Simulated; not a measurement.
# ClFH5NSi2: a spread of methods and bases, part 2 of 2

Gaussian basis; the settings change from run to run. The steps go on from the part before.

## (7) PBE0/def2-TZVPD

Set apart from the defaults: atoms shaken by 0.08 Å.

in.yaml reads:

```yaml
crystal:
  periodic: [false, false, false]
  atoms:
    - {symbol: N, position_ang: [-0.912966, 1.473665, -0.418613]}
    - {symbol: Si, position_ang: [0.301815, 0.121123, -0.679172]}
    - {symbol: F, position_ang: [-0.271865, -0.674332, -2.126517]}
    - {symbol: Si, position_ang: [0.300304, -1.363060, 1.083518]}
    - {symbol: Cl, position_ang: [2.076058, 0.931321, -1.191878]}
    - {symbol: H, position_ang: [-1.351308, 1.979885, -1.353676]}
    - {symbol: H, position_ang: [-0.852397, 1.889158, 0.401437]}
    - {symbol: H, position_ang: [0.558216, -0.541499, 2.235992]}
    - {symbol: H, position_ang: [1.414005, -2.276200, 0.726791]}
    - {symbol: H, position_ang: [-0.928202, -2.044115, 1.057007]}
basis:
  gaussian: {orbitals: def2-TZVPD}
hamiltonian: {xc: {name: PBE0}}
```

The run is started by

```sh
$ dft run in.yaml --threads 4 --pin off --events-out ev --progress --plain --max-ram 10444MiB
```

Log:

```text
Functional definition: PBE0
  name "PBE0"
  cite "Adamo & Barone, J. Chem. Phys. 110, 6158 (1999) doi:10.1063/1.478522"
  cite "Perdew, Burke & Ernzerhof, Phys. Rev. Lett. 77, 3865 (1996) doi:10.1103/PhysRevLett.77.3865"
  parent pbe
  parameter a = 0.25
  parameter kappa = 0.804
  parameter beta = 0.06672455060314922
  exchange = (1 - a)*pbe_x(kappa = kappa, mu = beta*pi^2/3) + a*exact_x
  correlation = pbe_c(beta = beta)
1531 factors; their error is unknown
mean field evaluation 1: about -32549.0669 eV, gradient 6.6e1 eV
mean field evaluation 2: about -32532.5827 eV, gradient 1.0e2 eV
mean field evaluation 4: about -32556.7294 eV, gradient 3.9e0 eV
mean field evaluation 8: about -32556.8034 eV, gradient 2.3e-1 eV
mean field evaluation 16: about -32556.8034 eV, gradient 4.5e-5 eV
mean field -32556.80342534 eV, -1196.4404580872 hartree, gradient 4.5e-5 eV, S^2 0.000000; 0 other end points of the search recorded, 0 dependent functions left out
reference -32556.80347545 eV, -1196.4404599289 hartree; 33, 33 occupied and 221, 221 virtual orbitals, 1531 factors
Total energy: -32556.80347545 eV, -1196.4404599289 hartree
```

Run time: 3.5 s. Hardware: 4 threads of Arm Neoverse V2, shared host; peak memory 0.61 GiB.

## (8) B3LYP5/def2-TZVPD

in.yaml reads:

```yaml
crystal:
  periodic: [false, false, false]
  atoms:
    - {symbol: N, position_ang: [-0.929708, 1.467515, -0.432420]}
    - {symbol: Si, position_ang: [0.174781, 0.223516, -0.756286]}
    - {symbol: F, position_ang: [-0.299438, -0.449472, -2.122377]}
    - {symbol: Si, position_ang: [0.280567, -1.309380, 1.000924]}
    - {symbol: Cl, position_ang: [2.096264, 0.871233, -1.146022]}
    - {symbol: H, position_ang: [-1.226992, 2.094382, -1.164627]}
    - {symbol: H, position_ang: [-0.936684, 1.920053, 0.467318]}
    - {symbol: H, position_ang: [0.563108, -0.559491, 2.254934]}
    - {symbol: H, position_ang: [1.373875, -2.282969, 0.754963]}
    - {symbol: H, position_ang: [-1.012674, -2.026685, 1.146494]}
basis:
  gaussian: {orbitals: def2-TZVPD}
hamiltonian: {xc: {name: B3LYP5}}
```

The command is unchanged.

Log, cut to the lines that bear on the results:

```text
Functional definition: B3LYP5
  name "B3LYP5"
  cite "Stephens, Devlin, Chabalowski & Frisch, J. Phys. Chem. 98, 11623 (1994) doi:10.1021/j100096a001"
  cite "Becke, Phys. Rev. A 38, 3098 (1988) doi:10.1103/PhysRevA.38.3098"
  cite "Lee, Yang & Parr, Phys. Rev. B 37, 785 (1988) doi:10.1103/PhysRevB.37.785"
  cite "Vosko, Wilk & Nusair, Can. J. Phys. 58, 1200 (1980) doi:10.1139/p80-159"
[...]
1505 factors; their error is unknown
[...]
mean field -32568.07051937 eV, -1196.8545161559 hartree, gradient 5.1e-5 eV, S^2 0.000000; 0 other end points of the search recorded, 0 dependent functions left out
reference -32568.07084312 eV, -1196.8545280534 hartree; 33, 33 occupied and 221, 221 virtual orbitals, 1505 factors
Total energy: -32568.07084312 eV, -1196.8545280534 hartree
```

Wall time 4.2 s (4 threads of Arm Neoverse V2, shared host); peak memory 0.61 GiB.

## (9) BLYP/def2-TZVPP

Set apart from the defaults: multiplicity 3, a point charge of 0.50 e beside it, the search for lower states set to full.

in.yaml: that of step 8 with these lines changed.

```diff
@@ -14,3 +14,6 @@
 basis:
-  gaussian: {orbitals: def2-TZVPD}
-hamiltonian: {xc: {name: B3LYP5}}
+  gaussian: {orbitals: def2-TZVPP, point_charges: [{charge: 0.50, position_ang: [5.914, 0.301, 0.406]}]}
+magnetization: {spin_polarized: true, initial_magnetization: 2}
+hamiltonian: {xc: {name: BLYP}}
+scf: {lower_state_search: full}
+output: {forces: true}
```

Launched as before.

Log, cut to the lines that bear on the results:

```text
Functional definition: BLYP
  name "BLYP"
  cite "Becke, Phys. Rev. A 38, 3098 (1988) doi:10.1103/PhysRevA.38.3098"
  cite "Lee, Yang & Parr, Phys. Rev. B 37, 785 (1988) doi:10.1103/PhysRevB.37.785"
[...]
1476 factors; their error is unknown
[...]
mean field -32566.55016045 eV, -1196.7986439958 hartree, gradient 6.2e-6 eV, S^2 2.003409; 18 other end points of the search recorded, 0 dependent functions left out
[...]
reference -32566.55057687 eV, -1196.7986592991 hartree; 34, 32 occupied and 224, 226 virtual orbitals, 1476 factors
Total energy: -32566.55057687 eV, -1196.7986592991 hartree
Atom 0 at    -0.929708     1.467515    -0.432420 Å, force    -0.022332     0.714658    -0.011313 eV/Å
Atom 1 at     0.174781     0.223516    -0.756286 Å, force     0.622810    -0.647319     1.185001 eV/Å
Atom 2 at    -0.299438    -0.449472    -2.122377 Å, force    -0.466713     0.043430    -1.102885 eV/Å
Atom 3 at     0.280567    -1.309380     1.000924 Å, force    -0.168823    -0.623455    -0.225953 eV/Å
Atom 4 at     2.096264     0.871233    -1.146022 Å, force     0.810245     0.058921    -0.148732 eV/Å
Atom 5 at    -1.226992     2.094382    -1.164627 Å, force    -1.094366     0.283937    -0.670624 eV/Å
Atom 6 at    -0.936684     1.920053     0.467318 Å, force     0.063697     0.052928     0.252297 eV/Å
Atom 7 at     0.563108    -0.559491     2.254934 Å, force     0.135991     0.013465     0.535403 eV/Å
Atom 8 at     1.373875    -2.282969     0.754963 Å, force     0.456964    -0.026668     0.103270 eV/Å
Atom 9 at    -1.012674    -2.026685     1.146494 Å, force    -0.301493     0.136587     0.096630 eV/Å
Dipole moment:    -0.439757     0.491706     0.222312 e Å
```

Run time: 44 s. Hardware: 4 threads of Arm Neoverse V2, shared host; peak memory 0.89 GiB.

Largest force 1.487 eV/Å, dipole 3.34 D, ⟨S²⟩ 2.003.

## (10) PBEsol/def2-TZVP

This run has coordinates scaled by 0.92, D3(BJ) with three-body dispersion, relativity set to scalar, the search for lower states set to full.

in.yaml reads:

```yaml
crystal:
  periodic: [false, false, false]
  atoms:
    - {symbol: N, position_ang: [-0.855331, 1.350114, -0.397827]}
    - {symbol: Si, position_ang: [0.160798, 0.205634, -0.695783]}
    - {symbol: F, position_ang: [-0.275483, -0.413515, -1.952587]}
    - {symbol: Si, position_ang: [0.258121, -1.204630, 0.920850]}
    - {symbol: Cl, position_ang: [1.928563, 0.801534, -1.054341]}
    - {symbol: H, position_ang: [-1.128832, 1.926831, -1.071457]}
    - {symbol: H, position_ang: [-0.861749, 1.766449, 0.429933]}
    - {symbol: H, position_ang: [0.518059, -0.514731, 2.074539]}
    - {symbol: H, position_ang: [1.263965, -2.100331, 0.694566]}
    - {symbol: H, position_ang: [-0.931660, -1.864550, 1.054775]}
basis:
  gaussian: {orbitals: def2-TZVP}
hamiltonian: {xc: {name: PBEsol}, dispersion: d3bjatm, pseudopotentials: {relativity: scalar}}
scf: {lower_state_search: full}
output: {forces: true}
```

Launched as before.

Log, cut to the lines that bear on the results:

```text
Functional definition: PBEsol
  name "PBEsol"
  cite "Perdew et al., Phys. Rev. Lett. 100, 136406 (2008) doi:10.1103/PhysRevLett.100.136406"
  cite "Perdew, Burke & Ernzerhof, Phys. Rev. Lett. 77, 3865 (1996) doi:10.1103/PhysRevLett.77.3865"
  parent pbesol
[...]
1291 factors; their error is unknown
[...]
mean field -32557.95716386 eV, -1196.4828571959 hartree, gradient 3.7e-5 eV, S^2 0.000000; 0 other end points of the search recorded, 0 dependent functions left out
[...]
reference -32557.95720735 eV, -1196.4828587941 hartree; 33, 33 occupied and 170, 170 virtual orbitals, 1291 factors
Total energy: -32558.07539225 eV, -1196.4872020091 hartree
Relativity: scalar
Atom 0 at    -0.855331     1.350114    -0.397827 Å, force    -2.141240    -0.789118     0.436904 eV/Å
Atom 1 at     0.160798     0.205634    -0.695783 Å, force     1.897701    -1.226423     3.184214 eV/Å
Atom 2 at    -0.275483    -0.413515    -1.952587 Å, force    -2.149910    -3.129604    -6.083912 eV/Å
Atom 3 at     0.258121    -1.204630     0.920850 Å, force    -0.076862     0.082694    -0.192021 eV/Å
Atom 4 at     1.928563     0.801534    -1.054341 Å, force     4.290481     1.439845    -0.774258 eV/Å
Atom 5 at    -1.128832     1.926831    -1.071457 Å, force    -1.757102     3.276580    -3.813763 eV/Å
Atom 6 at    -0.861749     1.766449     0.429933 Å, force    -0.253227     2.393172     4.773310 eV/Å
Atom 7 at     0.518059    -0.514731     2.074539 Å, force     0.571800     1.460808     2.559500 eV/Å
Atom 8 at     1.263965    -2.100331     0.694566 Å, force     2.226009    -2.014328    -0.447479 eV/Å
Atom 9 at    -0.931660    -1.864550     1.054775 Å, force    -2.607650    -1.493626     0.357503 eV/Å
Dipole moment:    -0.205092     0.332659     0.173097 e Å
```

Wall time 2.5 s (4 threads of Arm Neoverse V2, shared host); peak memory 0.46 GiB.

Largest force 7.172 eV/Å, dipole 2.05 D.

## (11) All runs side by side

```
               level  charge  multiplicity               geometry  functions  energy (eV)   time
        wB97/cc-pVTZ       0             3                relaxed        232   -32565.707  7.5 s
   wB97X/aug-cc-pVTZ       0             1                relaxed        357   -32572.102   21 s
       RPA/def2-TZVP       1             2                relaxed        203   -32519.863   48 s
B2GP-PLYP/cc-pVTZ-DK       0             1                relaxed        232   -32630.990   14 s
r2SCAN0/ANO-RCC-VTZP      -1             2                 shaken        232   -32641.488   66 s
     PBE0/def2-TZVPD       0             1                 shaken        254   -32556.803  3.5 s
   B3LYP5/def2-TZVPD       0             1                relaxed        254   -32568.071  4.2 s
     BLYP/def2-TZVPP       0             3  relaxed, point charge        258   -32566.551   44 s
    PBEsol/def2-TZVP       0             1                 scaled        203   -32558.075  2.5 s
```

## (12) Results

The summary covers parts 1 to 2.

| quantity | value |
| --- | --- |
| runs | 9 |
| quickest | PBEsol/def2-TZVP, 2.5 s |
| slowest | r2SCAN0/ANO-RCC-VTZP, 66 s |
| spread of total energies, same state and geometry | 62.9 eV |
| dipole, same state and geometry | 2.37 to 2.38 D |

r2SCAN0/ANO-RCC-VTZP took 27 times as long as PBEsol/def2-TZVP. The jobs differ in tasks and options as well as level. The totals spread over 63 eV; they can't be compared across methods or bases. Some of these runs are scalar-relativistic and others not, which shifts the totals of all-electron atoms past neon by eV; core potentials, where a basis has them, take the core out of the total altogether. At the PBE0-D4/def2-TZVP geometry and in the same state, runs without warnings or point charges leave forces up to 0.42 eV/Å (wB97X/aug-cc-pVTZ), against 7.2 eV/Å where the atoms were moved.
